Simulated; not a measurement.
**BGeHCl (quartet): one geometry, many settings at distance B2–Ge3 = 3.225 Å**

Aim: run BGeHCl (quartet) at one geometry under a spread of methods and options, and see what each costs and gives.

The runs use an electronic-structure code, Gaussian basis; the settings change from run to run.

23 further runs of the same task are left out: 1 for a mislabelled method, 18 that didn't finish, 4 set aside as unsound or not needed.

## (1) The system

The geometry derives from a PBE0/def2-TZVP stationary point (not a proven minimum). One bond is set to the value named and the two fragments are kept rigid. No spin-orbit coupling is included. The filled d shell of Ge may be among the frozen orbitals whatever the setting's name suggests; the logs give the count.

4 atoms, charge 0, spin multiplicity 4.

Atoms are counted from 1 here; the program's logs count them from 0.

Bond lengths: Cl1–B2 1.724 Å, Ge3–H4 1.547 Å.

Coordinates:

```xyz
4
charge 0, multiplicity 4
Cl    0.0000    0.2223    2.8350
B     0.0000    1.1157    1.3602
Ge    0.0000   -0.2818   -1.5463
H     0.0000    0.5210   -2.8687
```

## (2) CCSDT on ROHF/6-31G

in.yaml reads:

```yaml
crystal:
  periodic: [false, false, false]
  atoms:
    - {symbol: Cl, position_ang: [0.000000, 0.222344, 2.835035]}
    - {symbol: B, position_ang: [0.000000, 1.115740, 1.360153]}
    - {symbol: Ge, position_ang: [0.000000, -0.281802, -1.546306]}
    - {symbol: H, position_ang: [0.000000, 0.520951, -2.868690]}
basis:
  gaussian: {orbitals: 6-31G}
magnetization: {spin_polarized: false, initial_magnetization: 3}
correlation: {method: ccsdt, electrons: outside_noble_gas}
```

Command:

```
$ dft run in.yaml --threads 1 --pin off --events-out ev --progress --plain --max-ram 2393MiB
```

Standard output, shortened:

```text
Functional definition: HF
  name "HF"
  cite "Fock, Z. Phys. 61, 126 (1930) doi:10.1007/BF01340294"
  parent pbe
[...]
939 factors; integrals over basis functions are off by at most 2.1e-7 eV
[...]
mean field -69649.58989094 eV, -2559.5752183046 hartree, gradient 2.6e-6 eV, S^2 3.750000; 15 other end points of the search recorded, 0 dependent functions left out
[...]
determinant -69649.58989094 eV, -2559.5752183046 hartree, with singles and doubles -69653.57992799 eV, -2559.7218494616 hartree
determinant -69649.49604334 eV, -2559.5717694688 hartree, with singles and doubles -69652.97436868 eV, -2559.6995955673 hartree
determinant -69649.46799726 eV, -2559.5707387942 hartree, with singles and doubles -69653.11409197 eV, -2559.7047303036 hartree
determinant -69649.44108386 eV, -2559.5697497451 hartree, with singles and doubles -69652.82874661 eV, -2559.6942440547 hartree
determinant -69649.43045130 eV, -2559.5693590059 hartree, with singles and doubles -69652.83632540 eV, -2559.6945225702 hartree
determinant -69648.97561159 eV, -2559.5526439548 hartree, with singles and doubles -69653.33450583 eV, -2559.7128303633 hartree
determinant -69648.94708315 eV, -2559.5515955540 hartree, with singles and doubles -69652.30557237 eV, -2559.6750177562 hartree
determinant -69649.58989094 eV, -2559.5752183046 hartree, with singles and doubles -69653.59885982 eV, -2559.7225451933 hartree
determinant -69649.46799726 eV, -2559.5707387942 hartree, with singles and doubles -69653.24313062 eV, -2559.7094723866 hartree
determinant -69648.97561159 eV, -2559.5526439548 hartree, with singles and doubles -69653.44005262 eV, -2559.7167091363 hartree
[...]
20 core orbitals not correlated: weight in the atoms' cores, before any rotation towards them, 0.998 or more for the frozen orbitals, at most 0.001 for the correlated occupied ones
reference -69649.58989094 eV, -2559.5752183046 hartree; 9, 6 occupied and 24, 27 virtual orbitals, 939 factors
second order -2.98398640 eV of doubles, -0.02714301 eV of singles
cycle   1  -3.49545578 eV  change   -4.8e-1 eV  update   1.1e-1
[...]
cycle  41  -4.21672396 eV  change   -2.6e-7 eV  update   7.2e-7
Total energy: -69653.80661491 eV, -2559.7301800520 hartree
```

It took 54 s on 1 thread of Arm Neoverse V1, shared host.

From the report: correlation -4.2167 eV; T1 0.058; largest double amplitude 0.26.

## (3) BCCD(T) on UHF/cc-pVDZ

in.yaml: that of step 2 with these lines changed.

```diff
@@ -8,4 +8,5 @@
 basis:
-  gaussian: {orbitals: 6-31G}
-magnetization: {spin_polarized: false, initial_magnetization: 3}
-correlation: {method: ccsdt, electrons: outside_noble_gas}
+  gaussian: {orbitals: cc-pVDZ, point_charges: [{charge: -0.50, position_ang: [4.597, -0.609, -0.908]}]}
+magnetization: {spin_polarized: true, initial_magnetization: 3}
+correlation: {method: bccd_t, electrons: outside_noble_gas}
+scf: {lower_state_search: full}
```

Launched as before.

Standard output, shortened:

```text
Functional definition: HF
  name "HF"
  cite "Fock, Z. Phys. 61, 126 (1930) doi:10.1007/BF01340294"
  parent pbe
[...]
700 factors; integrals over basis functions are off by at most 1.2e-3 eV
[...]
mean field -69660.02063758 eV, -2559.9585411731 hartree, gradient 1.9e-6 eV, S^2 4.013057; 16 other end points of the search recorded, 0 dependent functions left out
determinant -69660.02063758 eV, -2559.9585411731 hartree, with singles and doubles -69667.78877506 eV, -2560.2440149601 hartree
determinant -69659.71896811 eV, -2559.9474550247 hartree, with singles and doubles -69667.26036535 eV, -2560.2245962615 hartree
determinant -69659.67240955 eV, -2559.9457440290 hartree, with singles and doubles -69667.13355159 eV, -2560.2199359418 hartree
determinant -69659.59903483 eV, -2559.9430475579 hartree, with singles and doubles -69667.01024041 eV, -2560.2154043394 hartree
[...]
determinant -69660.02063758 eV, -2559.9585411731 hartree, with singles and doubles -69667.80313227 eV, -2560.2445425781 hartree
determinant -69659.71896811 eV, -2559.9474550247 hartree, with singles and doubles -69667.33062967 eV, -2560.2271784277 hartree
determinant -69659.15102183 eV, -2559.9265833837 hartree, with singles and doubles -69667.61396707 eV, -2560.2375908852 hartree
20 core orbitals not correlated: weight in the atoms' cores, before any rotation towards them, 0.999 or more for the frozen orbitals, at most 0.000 for the correlated occupied ones
reference -69660.02063758 eV, -2559.9585411731 hartree; 9, 6 occupied and 35, 38 virtual orbitals, 700 factors
second order -6.48477870 eV of doubles, -0.00000000 eV of singles
cycle   1  -7.78648340 eV  change   -4.0e-3 eV  update   2.1e-2
[...]
cycle  14  -7.76030432 eV  change   -7.9e-6 eV  update   1.7e-5
perturbative correction -0.28827321 eV, -0.0105938449 hartree
Total energy: -69668.06921510 eV, -2560.2543209416 hartree
```

Run time: 43 s. Hardware: 1 thread of Arm Neoverse V1, shared host.

From the report: ⟨S²⟩ of the determinant 4.013 (pure quartet: 3.75); correlation -8.0486 eV; largest double amplitude 0.09.

## (4) CCSD on UHF/6-31G

in.yaml reads:

```yaml
crystal:
  periodic: [false, false, false]
  atoms:
    - {symbol: Cl, position_ang: [0.000000, 0.222344, 2.835035]}
    - {symbol: B, position_ang: [0.000000, 1.115740, 1.360153]}
    - {symbol: Ge, position_ang: [0.000000, -0.281802, -1.546306]}
    - {symbol: H, position_ang: [0.000000, 0.520951, -2.868690]}
basis:
  gaussian: {orbitals: 6-31G}
magnetization: {spin_polarized: true, initial_magnetization: 3}
correlation: {method: ccsd, electrons: outside_noble_gas}
scf: {lower_state_search: off}
output: {forces: true}
```

Launched as before.

Standard output, shortened:

```text
Functional definition: HF
  name "HF"
  cite "Fock, Z. Phys. 61, 126 (1930) doi:10.1007/BF01340294"
  parent pbe
[...]
548 factors; integrals over basis functions are off by at most 5.6e-4 eV
[...]
mean field -69649.88700862 eV, -2559.5861371779 hartree, gradient 4.3e-6 eV, S^2 4.026901; 0 other end points of the search recorded, 0 dependent functions left out
20 core orbitals not correlated: weight in the atoms' cores, before any rotation towards them, 0.998 or more for the frozen orbitals, at most 0.000 for the correlated occupied ones
reference -69649.88700862 eV, -2559.5861371779 hartree; 9, 6 occupied and 24, 27 virtual orbitals, 548 factors
second order -2.73780670 eV of doubles, -0.00000000 eV of singles
cycle   1  -3.16628359 eV  change   -4.3e-1 eV  update   9.7e-2
[...]
cycle  29  -3.72633355 eV  change    1.1e-7 eV  update   2.4e-7
[...]
Total energy: -69653.61334218 eV, -2559.7230774101 hartree
Atom 0 at     0.000000     0.222344     2.835035 Å, force     0.000000    -1.061184     1.627522 eV/Å
Atom 1 at     0.000000     1.115740     1.360153 Å, force    -0.000000     0.844286    -2.161544 eV/Å
Atom 2 at     0.000000    -0.281802    -1.546306 Å, force    -0.000000     0.005282     0.876623 eV/Å
Atom 3 at     0.000000     0.520951    -2.868690 Å, force     0.000000     0.211616    -0.342601 eV/Å
Dipole moment:     0.000000     0.027621     0.099452 e Å
Checks for a lower state left out: starts, cluster_reference, orbital_swaps, neighbouring_geometries, increment
```

Run time: 5.5 s. Hardware: 1 thread of Arm Neoverse V1, shared host.

From the report: ⟨S²⟩ of the determinant 4.027 (pure quartet: 3.75); correlation -3.7263 eV; T1 0.044; largest double amplitude 0.13.

## (5) BCCD on ROHF/cc-pVDZ

in.yaml reads:

```yaml
crystal:
  periodic: [false, false, false]
  atoms:
    - {symbol: Cl, position_ang: [0.000000, 0.222344, 2.835035]}
    - {symbol: B, position_ang: [0.000000, 1.115740, 1.360153]}
    - {symbol: Ge, position_ang: [0.000000, -0.281802, -1.546306]}
    - {symbol: H, position_ang: [0.000000, 0.520951, -2.868690]}
basis:
  gaussian: {orbitals: cc-pVDZ}
magnetization: {spin_polarized: false, initial_magnetization: 3}
correlation: {method: bccd, electrons: outside_noble_gas, diis_vectors: 1}
```

Launched as before.

Standard output, shortened:

```text
Functional definition: HF
  name "HF"
  cite "Fock, Z. Phys. 61, 126 (1930) doi:10.1007/BF01340294"
  parent pbe
[...]
700 factors; integrals over basis functions are off by at most 1.2e-3 eV
[...]
mean field -69659.72621033 eV, -2559.9477211715 hartree, gradient 2.5e-6 eV, S^2 3.750000; 14 other end points of the search recorded, 0 dependent functions left out
[...]
determinant -69659.72621033 eV, -2559.9477211715 hartree, with singles and doubles -69667.78580485 eV, -2560.2439058070 hartree
determinant -69659.49572543 eV, -2559.9392510075 hartree, with singles and doubles -69667.17082853 eV, -2560.2213058440 hartree
determinant -69659.46931985 eV, -2559.9382806204 hartree, with singles and doubles -69667.26292702 eV, -2560.2246904012 hartree
determinant -69659.43297820 eV, -2559.9369450892 hartree, with singles and doubles -69667.04952352 eV, -2560.2168479670 hartree
[...]
determinant -69658.94043682 eV, -2559.9188445276 hartree, with singles and doubles -69666.54443061 eV, -2560.1982861450 hartree
determinant -69659.72621033 eV, -2559.9477211715 hartree, with singles and doubles -69667.79766625 eV, -2560.2443417055 hartree
determinant -69659.46931985 eV, -2559.9382806204 hartree, with singles and doubles -69667.33736090 eV, -2560.2274257956 hartree
determinant -69659.02845525 eV, -2559.9220791453 hartree, with singles and doubles -69667.53540525 eV, -2560.2347037916 hartree
20 core orbitals not correlated: weight in the atoms' cores, before any rotation towards them, 1.000 or more for the frozen orbitals, at most 0.000 for the correlated occupied ones
reference -69659.72621033 eV, -2559.9477211715 hartree; 9, 6 occupied and 35, 38 virtual orbitals, 700 factors
second order -6.78879477 eV of doubles, -0.03424665 eV of singles
cycle   1  -8.07013525 eV  change    1.3e-3 eV  update   1.9e-2
[...]
cycle  34  -8.05193471 eV  change   -2.3e-6 eV  update   9.6e-6
Total energy: -69667.77814504 eV, -2560.2436243142 hartree
```

Wall time 37 s (1 thread of Arm Neoverse V1, shared host).

From the report: correlation -8.0519 eV; largest double amplitude 0.10.

## (6) BCCD(T) on UHF/cc-pVDZ

in.yaml: that of step 5 with these lines changed.

```diff
@@ -9,3 +9,5 @@
   gaussian: {orbitals: cc-pVDZ}
-magnetization: {spin_polarized: false, initial_magnetization: 3}
-correlation: {method: bccd, electrons: outside_noble_gas, diis_vectors: 1}
+magnetization: {spin_polarized: true, initial_magnetization: 3}
+correlation: {method: bccd_t, electrons: outside_noble_gas}
+accuracy: high
+output: {forces: true}
```

Same command.

Standard output, shortened:

```text
Functional definition: HF
  name "HF"
  cite "Fock, Z. Phys. 61, 126 (1930) doi:10.1007/BF01340294"
  parent pbe
[...]
1314 factors; integrals over basis functions are off by at most 4.4e-9 eV
[...]
mean field -69660.02415952 eV, -2559.9586706021 hartree, gradient 7.8e-8 eV, S^2 4.008784; 10 other end points of the search recorded, 0 dependent functions left out
determinant -69660.02415952 eV, -2559.9586706021 hartree, with singles and doubles -69667.80558850 eV, -2560.2446328426 hartree
determinant -69659.72114443 eV, -2559.9475350030 hartree, with singles and doubles -69667.28230420 eV, -2560.2254024992 hartree
determinant -69659.61537372 eV, -2559.9436480010 hartree, with singles and doubles -69667.03412890 eV, -2560.2162822253 hartree
determinant -69659.57337042 eV, -2559.9421044082 hartree, with singles and doubles -69667.05254065 eV, -2560.2169588446 hartree
[...]
20 core orbitals not correlated: weight in the atoms' cores, before any rotation towards them, 0.999 or more for the frozen orbitals, at most 0.000 for the correlated occupied ones
reference -69660.02415952 eV, -2559.9586706021 hartree; 9, 6 occupied and 35, 38 virtual orbitals, 1314 factors
second order -6.50042698 eV of doubles, -0.00000000 eV of singles
cycle   1  -7.79798888 eV  change   -2.7e-3 eV  update   2.1e-2
[...]
cycle  38  -7.77269237 eV  change   8.8e-11 eV  update  7.5e-10
perturbative correction -0.29129856 eV, -0.0107050247 hartree
[...]
Total energy: -69668.08815045 eV, -2560.2550168028 hartree
Atom 0 at     0.000000     0.222344     2.835035 Å, force     0.000000    -0.274443     0.307702 eV/Å
Atom 1 at     0.000000     1.115740     1.360153 Å, force    -0.000000     0.087774    -0.782317 eV/Å
Atom 2 at     0.000000    -0.281802    -1.546306 Å, force     0.000000     0.052541     0.706934 eV/Å
Atom 3 at     0.000000     0.520951    -2.868690 Å, force    -0.000000     0.134129    -0.232319 eV/Å
Dipole moment:     0.000000    -0.065609     0.264923 e Å
```

Wall time 99 s (1 thread of Arm Neoverse V1, shared host); peak memory 0.51 GiB.

From the report: ⟨S²⟩ of the determinant 4.009 (pure quartet: 3.75); correlation -8.0640 eV; largest double amplitude 0.10.

## (7) The runs in one table

| level | correlated | functions | energy (eV) | time |
| --- | --- | --- | --- | --- |
| CCSDT on ROHF/6-31G | outside noble gas | 53 | -69653.8066 | 54 s |
| BCCD(T) on UHF/cc-pVDZ (beside a point charge) | outside noble gas | 64 | -69668.0692 | 43 s |
| CCSD on UHF/6-31G | outside noble gas | 53 | -69653.6133 | 5.5 s |
| BCCD on ROHF/cc-pVDZ | outside noble gas | 64 | -69667.7781 | 37 s |
| BCCD(T) on UHF/cc-pVDZ | outside noble gas | 64 | -69668.0882 | 99 s |

## (8) Outcome

| quantity | value |
| --- | --- |
| runs | 5 |
| quickest | CCSD on UHF/6-31G, 5.5 s |
| slowest | BCCD(T) on UHF/cc-pVDZ, 99 s |

In words: Total energies in different bases, with other cores or another treatment of relativity can't be set against each other. BCCD(T) on UHF/cc-pVDZ took 18 times as long as CCSD on UHF/6-31G; the jobs differ in more than the method.
